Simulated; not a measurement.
**YZn: single points about a listed cell**

A set of self-consistent runs on YZn under random distortions, further strains and shifts, to map its energy surface near the listed cell.

Program: an electronic-structure code. Level of theory: DFT PBE, scalar-relativistic, plane waves, PAW. These are calculated values, not measurements.

## Step 1: The system as given

Symmetry: Fm-3m, No. 225, cubic system. The conventional cell has a = 5.926 Å, b = 5.926 Å, c = 5.926 Å, α = 90.00°, β = 90.00°, γ = 90.00°. Y (site symmetry m-3m) is surrounded by 6 Zn at 2.96 Å. Zn (site symmetry m-3m) has 6 Y at 2.96 Å as nearest neighbours.

Coordinates:

```cif
data_structure
_symmetry_space_group_name_H-M 'Fm-3m'
_symmetry_Int_Tables_number 225
_cell_length_a 5.9260
_cell_length_b 5.9260
_cell_length_c 5.9260
_cell_angle_alpha 90.000
_cell_angle_beta 90.000
_cell_angle_gamma 90.000
_cell_volume 208.10
loop_
_atom_site_label
_atom_site_type_symbol
_atom_site_symmetry_multiplicity
_atom_site_Wyckoff_symbol
_atom_site_fract_x
_atom_site_fract_y
_atom_site_fract_z
_atom_site_occupancy
Y1 Y 4 b 0.00000 0.00000 0.50000 1
Zn1 Zn 4 a 0.00000 0.00000 0.00000 1
```

The structure comes from the Materials Project (structure only).

## Step 2: A distortion of lower symmetry

What differs from the listed cell: strain xx, yy, zz, yz, xz, xy = +2.4, +2.4, +2.4, +6.0, -6.0, -6.0 %; atoms moved by 0.15 Å root mean square, at most 0.15 Å.

Input file input.yaml:

```yaml
crystal:
  lattice:
    - [-0.35555844, 3.2107816028, 3.2107816028]
    - [2.8552231628, 0.0, 2.8552231628]
    - [2.8552231628, 2.8552231628, 0.0]
  atoms:
    - { symbol: "Y", position: [0.0438421804, -0.0146140601, -0.0146140601] }
    - { symbol: Zn, position: [0.4561578196, 0.5146140601, 0.5146140601] }
basis:
  ecutwfc: 420
kpoints:
  mp_grid: { grid: [12, 12, 12] }
hamiltonian:
  xc: pbe
scf:
  occupations: { method: gaussian, width: 0.1 }
output:
  forces: true
  stress: true
  eigenvalues: true
```

Run with:

```bash
dft run input.yaml --threads 1 --pin off --max-ram 1331MiB --backend cpu --events-out ev --progress --plain --runs-dir out
```

Output, cut to the lines that bear on the results:

```text
Warning: RAYON_NUM_THREADS=1 ignored (pool sized by the plan → 1); use --threads N
[...]
Pseudopotentials: kind: paw
Pseudopotential: Y, paw, valence charge 11, recommended cutoff 420 eV (normal), Y.paw
Pseudopotential: Zn, paw, valence charge 12, recommended cutoff 420 eV (normal), Zn.paw
Functional definition: PBE
[...]
Crystal: 2 atoms, lattice volume = 55.249 Å³
Basis set: ecut = 420 eV, 1105 PW (Γ), exchange–correlation on 64×54×54 points (8 copies of the dense FFT grid, shifted against one another)
Bands: 16, of which v1, the nominal top of the filled ones, is band 12 counted from 1 (11 counted from 0)
Symmetry: 6 space group operations
Space group: R3m (ITA 160), of the structure as read, at distance tolerance 3.8e-5 Å
k-points: 189 of 1728 (time reversal used)
[...]
SCF iter   1: F=—  HF=-7167.716174 eV  |F-HF|=—  |Δ(HF+E_count)|=         —  Δρ=2.42e-3  dr2=5.48e-3  ethr=1.77e-3  ⟨swp⟩=5.6  Hψ=14695  notcnv=0
[...]
SCF iter   7: F=-7167.713979 eV  HF=-7167.713979 eV  |F-HF|=7.17e-8  |Δ(HF+E_count)|=   4.74e-8  Δρ=1.28e-5  dr2=6.73e-8  ethr=4.35e-10  ⟨swp⟩=5.2  Hψ=12243  notcnv=0
[...]
SCF converged after 7 iterations
Free energy (F): -7167.713979 eV
[...]
E sigma→0 (E₀):  -7167.708319 eV
Entropy (-TS):   -0.011320 eV (-5.660 meV/atom)
Fermi energy:    7.937534 eV
[...]
--- Forces (eV/Å), atoms counted from 1 ---
  atom   1  Y      0.65183666    -0.65183666    -0.65183666
  atom   2  Zn    -0.65184610     0.65184610     0.65184610
[...]
--- Stress (GPa, compression-positive) ---
       -1.600727      -0.081315      -0.081315
       -0.081315      -1.600727       0.081315
       -0.081315       0.081315      -1.600727
  P = ⅓ Tr σ = -1.6007 GPa (-16.007 kbar)
--- Band table (eV; the first three rows and the last of 189) ---
  k-point 0: bands = ["-35.0405", "-15.0382", "-14.9238", "-14.9238", "0.8658", "0.8658", "0.9260", "0.9416", "0.9416", "1.7648", "8.5323", "9.7129", "9.7129", "10.5826", "10.5826", "11.7970"]
[...]
```

Run time: 31 s. Hardware: 1 thread of an x86-64 CPU, shared host; peak memory 0.49 GiB.

## Step 3: A further run, with the input changed

input.yaml, as its differences from that of step 2:

```diff
@@ -14,7 +14,9 @@
   xc: pbe
+  hubbard: { sites: [{ species: "Y", l: d, u_eff: -5.0 }] }
 scf:
   occupations: { method: gaussian, width: 0.1 }
+  max_iter: 50
 output:
   forces: true
+  eigenvalues: true
   stress: true
-  eigenvalues: true
```

Run with:

```bash
dft run input.yaml --threads 1 --pin off --max-ram 1331MiB --backend cpu --events-out ev --progress --plain --runs-dir out
```

Output, cut to the lines that bear on the results:

```text
Warning: RAYON_NUM_THREADS=1 ignored (pool sized by the plan → 1); use --threads N
Y: projections on atomic orbitals take those of the free atom [Ar 3d10] 4s2 4p6 4d1 5s2, of charge +0.00 (hamiltonian.pseudopotentials.projection_atoms); the dataset's partial waves leave at most 3.7e-6 of an orbital's norm unspanned inside its sphere
Zn: projections on atomic orbitals take those of the free atom [Ar] 3d10 4s2, of charge +0.00 (hamiltonian.pseudopotentials.projection_atoms); the dataset's partial waves leave at most 6.8e-7 of an orbital's norm unspanned inside its sphere
[...]
Pseudopotentials: kind: paw
Pseudopotential: Y, paw, valence charge 11, recommended cutoff 420 eV (normal), Y.paw
Pseudopotential: Zn, paw, valence charge 12, recommended cutoff 420 eV (normal), Zn.paw
Functional definition: PBE
[...]
Crystal: 2 atoms, lattice volume = 55.249 Å³
[...]
SCF iter  10: F=-7172.410001 eV  HF=-7172.410001 eV  |F-HF|=1.12e-8  |Δ(HF+E_count)|=   5.80e-7  Δρ=8.26e-6  dr2=4.03e-8  ethr=4.35e-10  ⟨swp⟩=5.7  Hψ=12426  notcnv=0
[...]
SCF converged after 10 iterations
Free energy (F): -7172.410001 eV
[...]
E sigma→0 (E₀):  -7172.403217 eV
Entropy (-TS):   -0.013568 eV (-6.784 meV/atom)
Fermi energy:    7.079069 eV
[...]
--- Forces (eV/Å), atoms counted from 1 ---
  atom   1  Y      0.53901013    -0.53901013    -0.53901013
  atom   2  Zn    -0.53898132     0.53898132     0.53898132
[...]
--- Stress (GPa, compression-positive) ---
       -5.232443      -0.121128      -0.121128
       -0.121128      -5.232443       0.121128
       -0.121128       0.121128      -5.232443
  P = ⅓ Tr σ = -5.2324 GPa (-52.324 kbar)
--- Band table (eV; the first three rows and the last of 189) ---
  k-point 0: bands = ["-34.5230", "-14.5679", "-14.4497", "-14.4497", "0.5142", "0.5142", "0.5763", "0.5940", "0.5940", "1.7030", "7.6648", "8.8172", "8.8172", "9.6209", "9.6209", "11.7325"]
[...]
Occupation matrices written to <dir>
```

Wall time 51 s (1 thread of an x86-64 CPU, shared host); peak memory 0.59 GiB.

## Step 4: A look at that input

The program finished normally. Convergence says nothing about whether the input makes sense.

In the input, hamiltonian.hubbard.sites is [{species: Y, l: d, u_eff: -5.0}]. A U of this value distorts the shell's occupations and the levels near the Fermi energy.

To undo it: delete hamiltonian.hubbard.sites.

```csv
run,ending,energy change,pressure (GPa),gap (eV),force (eV/Å),cycles,time
step 2,converged,0,-1.6,0.00,1.13,7,31 s
altered,converged,-2.35 eV/atom (U changed: no physical gain or loss),-5.2,0.00,0.93,10,51 s
```

Changing the Hubbard U moves the energy by -2.35 eV/atom, and the pressure goes from -1.6 to -5.2 GPa and the largest force goes from 1.13 to 0.93 eV/Å. The U term adds an energy of its own, so the shift says nothing about which run is better. Cost: 10 SCF cycles against 7, 51 s against 31 s.

## Step 5: A random distortion, cell strained

What differs from the listed cell: strain xx, yy, zz, yz, xz, xy = -3.5, -3.8, -4.4, -0.3, +0.0, -0.2 %; atoms moved by 0.15 Å root mean square, at most 0.15 Å.

Input file input.yaml:

```yaml
crystal:
  lattice:
    - [-0.0045926298, 2.83990452, 2.8230154941]
    - [2.8612676563, -0.0153186428, 2.8337415071]
    - [2.8550750135, 2.8444378901, -0.009126]
  atoms:
    - { symbol: "Y", position: [0.0395631165, -0.0093132369, -0.0301773177] }
    - { symbol: Zn, position: [0.4604368835, 0.5093132369, 0.5301773177] }
basis:
  ecutwfc: 420
kpoints:
  mp_grid: { grid: [12, 12, 12] }
hamiltonian:
  xc: pbe
scf:
  occupations: { method: gaussian, width: 0.1 }
output:
  forces: true
  stress: true
  eigenvalues: true
```

Run with:

```bash
dft run input.yaml --threads 1 --pin off --max-ram 1331MiB --backend cpu --events-out ev --progress --plain --runs-dir out
```

Output, cut to the lines that bear on the results:

```text
Warning: RAYON_NUM_THREADS=1 ignored (pool sized by the plan → 1); use --threads N
[...]
Pseudopotentials: kind: paw
Pseudopotential: Y, paw, valence charge 11, recommended cutoff 420 eV (normal), Y.paw
Pseudopotential: Zn, paw, valence charge 12, recommended cutoff 420 eV (normal), Zn.paw
Functional definition: PBE
[...]
Crystal: 2 atoms, lattice volume = 46.187 Å³
Basis set: ecut = 420 eV, 913 PW (Γ), exchange–correlation on 54×54×54 points (8 copies of the dense FFT grid, shifted against one another)
Bands: 16, of which v1, the nominal top of the filled ones, is band 12 counted from 1 (11 counted from 0)
Symmetry: 1 space group operations
Space group: P1 (ITA 1), of the structure as read, at distance tolerance 3.6e-5 Å
k-points: 868 of 1728 (time reversal used)
[...]
SCF iter   1: F=—  HF=-7167.584330 eV  |F-HF|=—  |Δ(HF+E_count)|=         —  Δρ=3.26e-3  dr2=3.80e-3  ethr=1.77e-3  ⟨swp⟩=5.8  Hψ=68547  notcnv=0
[...]
SCF iter   7: F=-7167.583250 eV  HF=-7167.583250 eV  |F-HF|=2.31e-8  |Δ(HF+E_count)|=   4.74e-8  Δρ=1.01e-5  dr2=2.49e-8  ethr=4.35e-10  ⟨swp⟩=4.4  Hψ=46213  notcnv=0
[...]
SCF converged after 7 iterations
Free energy (F): -7167.583250 eV
[...]
E sigma→0 (E₀):  -7167.578409 eV
Entropy (-TS):   -0.009683 eV (-4.841 meV/atom)
Fermi energy:    9.972183 eV
[...]
--- Forces (eV/Å), atoms counted from 1 ---
  atom   1  Y      0.98976293    -0.20079325    -0.79012857
  atom   2  Zn    -0.98976188     0.20079447     0.79012812
[...]
--- Stress (GPa, compression-positive) ---
       10.362215       0.386942       1.497737
        0.386942       6.481955      -0.386830
        1.497737      -0.386830      10.150396
  P = ⅓ Tr σ = 8.9982 GPa (89.982 kbar)
--- Band table (eV; the first three rows and the last of 868) ---
  k-point 0: bands = ["-32.4637", "-12.4335", "-12.4209", "-12.3985", "2.5198", "2.5471", "2.6067", "2.6131", "2.6584", "3.2291", "11.5953", "11.6426", "11.8082", "12.7126", "12.9576", "15.6928"]
[...]
```

Wall time 2 min (1 thread of an x86-64 CPU, shared host); peak memory 0.93 GiB.

Sizes of the forces (eV/Å): Y1 1.28, Zn2 1.28.

## Step 6: A random distortion, cell strained

What differs from the listed cell: strain xx, yy, zz, yz, xz, xy = -3.2, -2.4, -5.1, +0.4, -1.1, -2.0 %; atoms moved by 0.25 Å root mean square, at most 0.25 Å.

Input file input.yaml:

```yaml
crystal:
  lattice:
    - [-0.0931859412, 2.9036087405, 2.8228969746]
    - [2.8350155915, -0.0486818764, 2.7783929099]
    - [2.8096820526, 2.8337711369, -0.0233483376]
  atoms:
    - { symbol: "Y", position: [-0.0629078022, 0.0323912997, -0.0134374535] }
    - { symbol: Zn, position: [0.5629078022, 0.4676087003, 0.5134374535] }
basis:
  ecutwfc: 420
kpoints:
  mp_grid: { grid: [12, 12, 12] }
hamiltonian:
  xc: pbe
scf:
  occupations: { method: gaussian, width: 0.1 }
output:
  forces: true
  stress: true
  eigenvalues: true
```

Run with:

```bash
dft run input.yaml --threads 1 --pin off --max-ram 1331MiB --backend cpu --events-out ev --progress --plain --runs-dir out
```

Output:

```text
Warning: RAYON_NUM_THREADS=1 ignored (pool sized by the plan → 1); use --threads N
Engine: dft, x86_64-unknown-linux-gnu
Pseudopotentials: kind: paw
Pseudopotential: Y, paw, valence charge 11, recommended cutoff 420 eV (normal), Y.paw
Pseudopotential: Zn, paw, valence charge 12, recommended cutoff 420 eV (normal), Zn.paw
Functional definition: PBE
  parameter kappa = 0.804
  parameter beta = 0.06672455060314922
  exchange = pbe_x(kappa = kappa, mu = beta*pi^2/3)
  correlation = pbe_c(beta = beta)
Crystal: 2 atoms, lattice volume = 46.657 Å³
Basis set: ecut = 420 eV, 911 PW (Γ), exchange–correlation on 60×54×54 points (8 copies of the dense FFT grid, shifted against one another)
Bands: 16, of which v1, the nominal top of the filled ones, is band 12 counted from 1 (11 counted from 0)
Symmetry: 1 space group operations
Space group: P1 (ITA 1), of the structure as read, at distance tolerance 3.6e-5 Å
k-points: 868 of 1728 (time reversal used)
Non-local potential: Y, projectors of the file, l = 0: 3, l = 1: 2, l = 2: 2, l = 3: 1
Non-local potential: Zn, projectors of the file, l = 0: 2, l = 1: 2, l = 2: 3, l = 3: 1
PAW form: soft (Blöchl's): semilocal exchange-correlation on the pseudo side does not see the compensation charge
PAW one-centre angular grid: Y, 590 points (default); XC on 64 Gauss nodes
PAW one-centre angular grid: Zn, 590 points (default); XC on 64 Gauss nodes
Initial density: superposition of atomic densities (neutral atoms: chi_scale 0, normalization atom), corrected by the library's trained network
Initial wavefunctions: pseudopotential atomic-orbital guess
Functional: x = pbe(κ = 0.804, μ = 0.2195149727645171), c = pbe(β = 0.06672455060314922)
SCF iter   1: F=—  HF=-7167.234428 eV  |F-HF|=—  |Δ(HF+E_count)|=         —  Δρ=2.46e-3  dr2=2.61e-3  ethr=1.77e-3  ⟨swp⟩=5.8  Hψ=72648  notcnv=0
preconditioner: auto → Kerker (q_TF=auto, 2.425 Å⁻¹)  [metal: Δε(μ)=0.002 eV  Ē_g=13.378 eV  σ=0.100 eV  W_gap=0.01  n_scr=14 (ndim 8)  ℏωp=24.9 eV  f_vac=0.000  D(μ)=1.87/eV (n_scr^D=14)]
SCF iter   2: F=—  HF=-7167.233857 eV  |F-HF|=—  |Δ(HF+E_count)|=   5.71e-4  Δρ=1.55e-3  dr2=1.26e-3  ethr=1.13e-5  ⟨swp⟩=1.7  Hψ=24104  notcnv=0
SCF iter   3: F=—  HF=-7167.233994 eV  |F-HF|=—  |Δ(HF+E_count)|=   1.37e-4  Δρ=1.31e-3  dr2=4.46e-4  ethr=5.46e-6  ⟨swp⟩=2.0  Hψ=20269  notcnv=0
SCF iter   4: F=—  HF=-7167.233752 eV  |F-HF|=—  |Δ(HF+E_count)|=   2.43e-4  Δρ=2.76e-4  dr2=2.95e-5  ethr=1.94e-6  ⟨swp⟩=2.0  Hψ=18100  notcnv=0
SCF iter   5: F=—  HF=-7167.233750 eV  |F-HF|=—  |Δ(HF+E_count)|=   2.07e-6  Δρ=9.62e-5  dr2=4.16e-6  ethr=1.28e-7  ⟨swp⟩=2.4  Hψ=22270  notcnv=0
SCF iter   6: F=—  HF=-7167.233750 eV  |F-HF|=—  |Δ(HF+E_count)|=   4.99e-7  Δρ=1.94e-5  dr2=1.61e-7  ethr=1.81e-8  ⟨swp⟩=2.9  Hψ=23893  notcnv=0
```

Wall time 1.8 min (1 thread of an x86-64 CPU, shared host).

Time ran out before the run ended; nothing from it is used below.

## Step 7: A distortion of lower symmetry

The change: strain xx, yy, zz, yz, xz, xy = +0.2, +0.2, +0.2, -1.0, +1.0, +1.0 %.

Input file input.yaml:

```yaml
crystal:
  lattice:
    - [0.05925974, 2.9381571689, 2.9381571689]
    - [2.9974169089, 0.0, 2.9974169089]
    - [2.9974169089, 2.9974169089, 0.0]
  atoms:
    - { symbol: "Y", position: [0.0, 0.0, 0.0] }
    - { symbol: Zn, position: [0.5, 0.5, 0.5] }
basis:
  ecutwfc: 420
kpoints:
  mp_grid: { grid: [12, 12, 12] }
hamiltonian:
  xc: pbe
scf:
  occupations: { method: gaussian, width: 0.1 }
output:
  forces: true
  stress: true
  eigenvalues: true
  write_density: true
  write_potential: true
  elf: true
  volumetric_format: npy
```

Run with:

```bash
dft run input.yaml --threads 1 --pin off --max-ram 1331MiB --backend cpu --events-out ev --progress --plain --runs-dir out
```

Output:

```text
Warning: RAYON_NUM_THREADS=1 ignored (pool sized by the plan → 1); use --threads N
Engine: dft, x86_64-unknown-linux-gnu
Pseudopotentials: kind: paw
Pseudopotential: Y, paw, valence charge 11, recommended cutoff 420 eV (normal), Y.paw
Pseudopotential: Zn, paw, valence charge 12, recommended cutoff 420 eV (normal), Zn.paw
Functional definition: PBE
  parameter kappa = 0.804
  parameter beta = 0.06672455060314922
  exchange = pbe_x(kappa = kappa, mu = beta*pi^2/3)
  correlation = pbe_c(beta = beta)
Crystal: 2 atoms, lattice volume = 52.263 Å³
Basis set: ecut = 420 eV, 1007 PW (Γ), exchange–correlation on 60×60×60 points (8 copies of the dense FFT grid, shifted against one another)
Bands: 16, of which v1, the nominal top of the filled ones, is band 12 counted from 1 (11 counted from 0)
Symmetry: 12 space group operations
Space group: R-3m (ITA 166), of the structure as read, at distance tolerance 3.7e-5 Å
k-points: 189 of 1728
Non-local potential: Y, projectors of the file, l = 0: 3, l = 1: 2, l = 2: 2, l = 3: 1
Non-local potential: Zn, projectors of the file, l = 0: 2, l = 1: 2, l = 2: 3, l = 3: 1
PAW form: soft (Blöchl's): semilocal exchange-correlation on the pseudo side does not see the compensation charge
PAW one-centre angular grid: Y, 590 points (default); XC on 64 Gauss nodes
PAW one-centre angular grid: Zn, 590 points (default); XC on 64 Gauss nodes
Initial density: superposition of atomic densities (neutral atoms: chi_scale 0, normalization atom), corrected by the library's trained network
Initial wavefunctions: pseudopotential atomic-orbital guess
Functional: x = pbe(κ = 0.804, μ = 0.2195149727645171), c = pbe(β = 0.06672455060314922)
SCF iter   1: F=—  HF=-7167.890951 eV  |F-HF|=—  |Δ(HF+E_count)|=         —  Δρ=2.78e-3  dr2=3.59e-3  ethr=1.77e-3  ⟨swp⟩=5.8  Hψ=14714  notcnv=0
preconditioner: auto → Kerker (q_TF=auto, 2.379 Å⁻¹)  [metal: Δε(μ)=0.007 eV  Ē_g=12.957 eV  σ=0.100 eV  W_gap=0.04  n_scr=14 (ndim 8)  ℏωp=23.5 eV  f_vac=0.000  D(μ)=2.29/eV (n_scr^D=14)]
SCF iter   2: F=—  HF=-7167.890237 eV  |F-HF|=—  |Δ(HF+E_count)|=   7.14e-4  Δρ=1.59e-3  dr2=1.44e-3  ethr=1.56e-5  ⟨swp⟩=2.1  Hψ=5735  notcnv=0
SCF iter   3: F=—  HF=-7167.890221 eV  |F-HF|=—  |Δ(HF+E_count)|=   1.60e-5  Δρ=1.14e-3  dr2=7.24e-4  ethr=6.25e-6  ⟨swp⟩=2.0  Hψ=3940  notcnv=0
SCF iter   4: F=—  HF=-7167.890154 eV  |F-HF|=—  |Δ(HF+E_count)|=   6.74e-5  Δρ=1.98e-4  dr2=2.26e-5  ethr=3.15e-6  ⟨swp⟩=2.7  Hψ=4755  notcnv=0
SCF iter   5: F=—  HF=-7167.890156 eV  |F-HF|=—  |Δ(HF+E_count)|=   2.59e-6  Δρ=7.80e-5  dr2=3.05e-6  ethr=9.82e-8  ⟨swp⟩=2.0  Hψ=4425  notcnv=0
SCF iter   6: F=-7167.890156 eV  HF=-7167.890156 eV  |F-HF|=1.11e-8  |Δ(HF+E_count)|=   3.37e-7  Δρ=1.08e-5  dr2=4.10e-8  ethr=4.35e-10  ⟨swp⟩=6.6  Hψ=19181  notcnv=0
SCF 1 converged in 6 iterations: F = -7167.890156 eV  dr2 = 4.10e-8
SCF converged after 6 iterations
Free energy (F): -7167.890156 eV
Harris-Foulkes:  -7167.890156 eV  (|F-HF|=1.11e-8)
Internal energy: -7167.878665 eV  (E = F + TS)
E sigma→0 (E₀):  -7167.884411 eV
Entropy (-TS):   -0.011491 eV (-5.745 meV/atom)
Fermi energy:    8.610141 eV
--- Per-component energies (eV) ---
  E_band       = -107.565695
  E_kinetic    = 434.156159
  E_local      = -2449.202304  (includes V_loc(G=0)·N_el)
  E_nonlocal   = 657.626684
  E_hartree    = 970.517773
  E_xc         = -310.503877
  E_vxc        = -250.747970  (∫ρ·V_xc dr)
  E_paw        = -4647.421888  (= ΣΔE_a)
  E_vpaw       = -440.431463  (= ΣTr[D̂ρ^β])
  E_aug_tail   = -0.000363  (compensation charges beyond the density's cutoff)
  E_ewald      = -1823.050851
  E_smearing   = -0.011491  (= −TS)
  E_closure    = -0.000000  (closes the sum)
  Σ components = -7167.890156   (vs F -7167.890156, Δ=0.00e0)
--- Forces (eV/Å), atoms counted from 1 ---
  atom   1  Y     -0.00000000    -0.00000000     0.00000000
  atom   2  Zn     0.00000000    -0.00000000     0.00000000
  max |Σ_I F_I| component: 2.21e-29 eV/Å
--- Stress (GPa, compression-positive) ---
       -0.411024       0.106587       0.106587
        0.106587      -0.411024      -0.106587
        0.106587      -0.106587      -0.411024
  P = ⅓ Tr σ = -0.4110 GPa (-4.110 kbar)
--- Band table (eV; the first three rows and the last of 189) ---
  k-point 0: bands = ["-34.3255", "-14.2548", "-14.2548", "-14.2343", "1.4105", "1.4105", "1.4935", "1.4935", "1.5060", "2.1659", "10.1521", "10.1521", "10.3718", "11.2255", "11.2255", "13.4269"]
  k-point 1: bands = ["-34.3250", "-14.2627", "-14.2559", "-14.2366", "1.4174", "1.4177", "1.4956", "1.4981", "1.5100", "2.2702", "9.9379", "10.1416", "10.3568", "10.9820", "11.0061", "13.1976"]
  k-point 2: bands = ["-34.3236", "-14.2854", "-14.2591", "-14.2413", "1.4364", "1.4373", "1.5004", "1.5111", "1.5218", "2.5778", "9.3170", "9.9088", "10.1113", "10.8158", "10.8945", "12.7683"]
  k-point 188: bands = ["-34.3162", "-14.3740", "-14.2778", "-14.2778", "1.5128", "1.5128", "1.5216", "1.5797", "1.5797", "5.2151", "5.9688", "8.6143", "8.6143", "12.0440", "12.0440", "12.7589"]
```

Wall time 22 s (1 thread of an x86-64 CPU, shared host).

The SCF converged, but the job hit its time limit in the analysis after it, so its record is incomplete and it isn't used below.

## Step 8: Summary of results

```
step                                case  energy (meV/atom)  pressure (GPa)  largest force (eV/Å)  gap on the mesh (eV)
   2      a distortion of lower symmetry               +0.0            -1.6                  1.13                  0.00
   5  a random distortion, cell strained              +65.0             9.0                  1.28                  0.00
   6  a random distortion, cell strained            timeout                                                            
   7      a distortion of lower symmetry            timeout
```

Energies are counted from step 2, with the smearing taken to zero. A gap of 0.00 means none on the mesh at this level.

What this shows: Among the distorted cells of the listed formula and level the largest force, 1.28 eV/Å, comes in step 5, shared by 2 atoms. The distorted cells of the listed formula and level show no gap on the mesh.
